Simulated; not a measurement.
# Al2Pd (Fm-3m): convergence test of the plane-wave cutoff from a Python script

How high a cutoff does Al2Pd (Fm-3m) need? Aim: a convergence test of the plane-wave cutoff, for Al2Pd (Fm-3m), run from a script.

Computed with an electronic-structure code, driven from Python. Level of theory: DFT LDA, plane waves, PAW.

**1. The system**

It takes space group Fm-3m (No. 225, cubic). The conventional cell has a = 5.899 Å, b = 5.899 Å, c = 5.899 Å, α = 90.00°, β = 90.00°, γ = 90.00°. Al (site symmetry -43m) is surrounded by 4 Pd at 2.55 Å. Pd (site symmetry m-3m) has 8 Al at 2.55 Å as nearest neighbours.

Input file al2pd.cif:

```cif
data_Al2Pd
_cell_length_a 4.171273
_cell_length_b 4.171273
_cell_length_c 4.171273
_cell_angle_alpha 60.00000
_cell_angle_beta 60.00000
_cell_angle_gamma 60.00000
_symmetry_space_group_name_H-M 'P 1'
_symmetry_Int_Tables_number 1
loop_
_symmetry_equiv_pos_as_xyz
'x, y, z'
loop_
_atom_site_label
_atom_site_type_symbol
_atom_site_fract_x
_atom_site_fract_y
_atom_site_fract_z
Al1 Al    0.250000    0.250000    0.250000
Al2 Al    0.750000    0.750000    0.750000
Pd3 Pd    0.000000    0.000000    0.000000
```

**2. The script**

ecut_al2pd.py reads:

```python
"""Cutoff test for Al2Pd."""

import dft as az
from ase.io import read
from tabulate import tabulate


def main() -> None:
    atoms = read("al2pd.cif")
    cell = az.Crystal.from_ase(atoms)

    calc = (
        cell.calculation()
        .functional("lda")
        .kpoints(8, center="gamma")
        .occupations("Methfessel-Paxton", width=0.1)
    )

    rows = []
    for value in [250, 325, 400, 475, 550]:
        r = calc.basis(value).run(threads=1).report
        rows.append((value, r["free_energy_ev"] / len(r["lattice"]["sites"]), r["n_iterations"], r["n_pw"]))

    print(tabulate(rows, headers=["cutoff (eV)", "F/atom (eV)", "iterations", "plane waves"], floatfmt=".4f", tablefmt="plain"))

    # differences from the last row
    for row in rows[:-1]:
        shift = 1000 * (row[1] - rows[-1][1])
        print(f"{row[0]}: {shift:+.2f} meV/atom" + ("  (within 2 meV)" if abs(shift) < 2 else ""))


if __name__ == "__main__":
    main()
```

**3. What the engine is handed**

The engine receives this input (first run):

```yaml
crystal:
  lattice:
    - [4.171273, 0.0, 0.0]
    - [2.0856365000000006, 3.612428384120127, 0.0]
    - [2.0856365000000006, 1.2041427947067092, 3.4058301426161384]
  atoms:
    - { symbol: Al, position: [0.25000000000000006, 0.24999999999999997, 0.25] }
    - { symbol: Al, position: [0.75, 0.75, 0.7499999999999999] }
    - { symbol: Pd, position: [0.0, 0.0, 0.0] }
basis:
  ecutwfc: 250.0
kpoints:
  mp_grid:
    grid: [8, 8, 8]
    shift: [0.0, 0.0, 0.0]
hamiltonian:
  xc: lda
scf:
  occupations:
    method: methfessel_paxton
    width: 0.1
```

**4. Running it**

The run is started by

```console
$ python ecut_al2pd.py
```

Output:

```text
DeckWarning: basis.ecutwfc = 250 eV is below the records' recommended 420 eV, and the density's cutoff is lower with it unless basis.ecutrho_ratio is high enough to keep the records' density cutoff: compare with a run at a higher cutoff
DeckWarning: basis.ecutwfc = 325 eV is below the records' recommended 420 eV, and the density's cutoff is lower with it unless basis.ecutrho_ratio is high enough to keep the records' density cutoff: compare with a run at a higher cutoff
DeckWarning: basis.ecutwfc = 400 eV is below the records' recommended 420 eV, and the density's cutoff is lower with it unless basis.ecutrho_ratio is high enough to keep the records' density cutoff: compare with a run at a higher cutoff
  cutoff (eV)    F/atom (eV)    iterations    plane waves
          250     -2623.3438             6            459
          325     -2624.0610             5            701
          400     -2624.0925             5            941
          475     -2624.0935             5           1243
          550     -2624.0937             5           1459
250: +749.89 meV/atom
325: +32.71 meV/atom
400: +1.21 meV/atom  (within 2 meV)
475: +0.19 meV/atom  (within 2 meV)
```

(Warnings from the package without file and line.)

Wall time 6.2 s (1 thread of Arm Neoverse V1, shared host); peak memory 0.44 GiB.

**5. What changed from run to run**

The engine's inputs for some of the other runs:

Run 2, against run 1:

```diff
@@ -11 +11 @@
-  ecutwfc: 250.0
+  ecutwfc: 325.0
```

Run 3, against run 1:

```diff
@@ -11 +11 @@
-  ecutwfc: 250.0
+  ecutwfc: 400.0
```

Run 4, against run 1:

```diff
@@ -11 +11 @@
-  ecutwfc: 250.0
+  ecutwfc: 475.0
```

Lines on the test bed's own set-up are left out of the output.

**6. The runs side by side**

From the records of these 5 runs:

```csv
run,cutoff (eV),energy from run 5 (meV/atom),SCF cycles,CPU time (s)
1,250,749.89,6,0.73
2,325,32.71,5,0.67
3,400,1.21,5,0.82
4,475,0.19,5,1.1
5,550,0.00,5,1.3
```

Energies are free energies F = E - TS of the smeared occupations. 

**7. Outcome**

| quantity | value |
| --- | --- |
| runs compared | 5 |
| last run but one, from the last | +0.19 meV/atom |
| within 5 meV/atom of the last run from | 400 |

From 400 eV on it stays within 2 meV an atom of the value at 550 eV; the first row (250 eV) is off by 749.9 meV and the last but one by 0.19 meV. The energy falls steadily, as expected when plane waves are added. Notes:
- For a metal this k-point mesh is coarse: on a finer one energies can move by several to tens of meV an atom and pressures by half a GPa or more, differences at one mesh by less.
- This cell is a computed structure, which may not be the phase found in nature.
- Shifts are counted from the last row, which is itself no proven limit.
